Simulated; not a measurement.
Runs of the program on CoMo. The structure is hexagonal, space group P-6m2 (No. 187). The conventional cell has a = 2.695 Å, b = 2.695 Å, c = 4.184 Å, α = 90.00°, β = 90.00°, γ = 120.00°. Around Mo (site symmetry -6m2) lie 6 Co at 2.61 Å and 6 Mo at 2.69 Å. Co (site symmetry -6m2) has 6 Mo at 2.61 Å and 6 Co at 2.69 Å as nearest neighbours. The cell comes from a database or a generator and needn't be the stable form of this composition.

| task | level | spin | cell | k mesh | cutoff (eV) | smearing | points for each segment of the path | gap on the mesh (eV) | pressure (GPa) | moment (μB) | relaxed volume (Å³/atom) |
| --- | --- | --- | --- | --- | --- | --- | --- | --- | --- | --- | --- |
| relaxation of cell and atoms | RPBE | collinear, ferromagnetic start | relaxed | 11 × 11 × 7 | 420 | fermi-dirac 0.05 eV | - | none | 0.0 | 0.63 | (b) |
| band structure | r2SCAN | non-collinear, ferromagnetic start, SOC | as given | 8 × 8 × 5 | 500 | fermi-dirac 0.05 eV | 14 | none | 0.0 | 1.06 | - |
| relaxation of cell and atoms | PBE+D3(BJ) | collinear, ferromagnetic start | relaxed | 11 × 11 × 7 | 420 | fermi-dirac 0.05 eV | - | none | 0.0 | 0.52 | 12.88 |
| relaxation of cell and atoms | BLYP | collinear, ferromagnetic start | relaxed | 11 × 11 × 7 | 420 | fermi-dirac 0.05 eV | - | none | 0.0 | (a) | 13.84 |
| single point | PBE | collinear, ferromagnetic start | as given | 11 × 11 × 7 | 420 | gaussian 0.012 eV | - | none | 2.1 | 0.59 | - |
| band structure | revPBE | collinear, ferromagnetic start | as given | 11 × 11 × 7 | 420 | fermi-dirac 0.05 eV | 14 | none | 5.2 | 0.57 | - |
| band structure | r2SCAN | collinear, ferromagnetic start | as given | 11 × 11 × 7 | 500 | fermi-dirac 0.05 eV | 14 | none | (c) | 0.86 | - |
| relaxation of cell and atoms | BLYP+D3(BJ) | collinear, ferromagnetic start | relaxed | 11 × 11 × 7 | 420 | fermi-dirac 0.05 eV | - | none | 0.0 | 0.38 | 12.86 |

Alike in all rows: potentials or basis built-in PAW.

Fill in the values left out.

(a) 0.58; (b) 13.52; (c) -1.3.

Caveats: the PAW data sets come from PBE, with cores solved anew for the run's functional, which leaves a small shift of forces and pressure (some runs); the plane-wave basis is chosen anew once the cell has moved, so the energies of steps on either side of that aren't comparable (some runs); the magnetic or orbital state may not be the lowest (some runs); pairwise dispersion overbinds metals, which lowers pressure and volume (some runs); the starting moments weren't kept (some runs).

A k mesh can miss the band edges, and rows without SOC leave out spin-orbit coupling on Mo.

A gap of «none» marks a metal or a gap under the smearing width.

Time and hardware: 8 timed runs behind this (inputs of 2 atoms) needed 22 s to 2.7 min of wall time each (median 70 s), on 2 threads of Intel Xeon at 2.5 GHz (Skylake/Cascade Lake). Among them: PBE single point, 22 s; revPBE band structure, 24 s; r2SCAN band structure, 60 s; BLYP+D3(BJ) cell relaxation, 80 s; BLYP cell relaxation, 2 min; r2SCAN band structure with spin-orbit coupling, 2.7 min. Launch command: `dft run input.yaml --threads 2 --pin off --max-ram 5632MiB --backend cpu --events-out ev --progress --plain --runs-dir out`. This isn't a like-for-like benchmark. The hosts were shared, so the times are rough. The program was a development build.
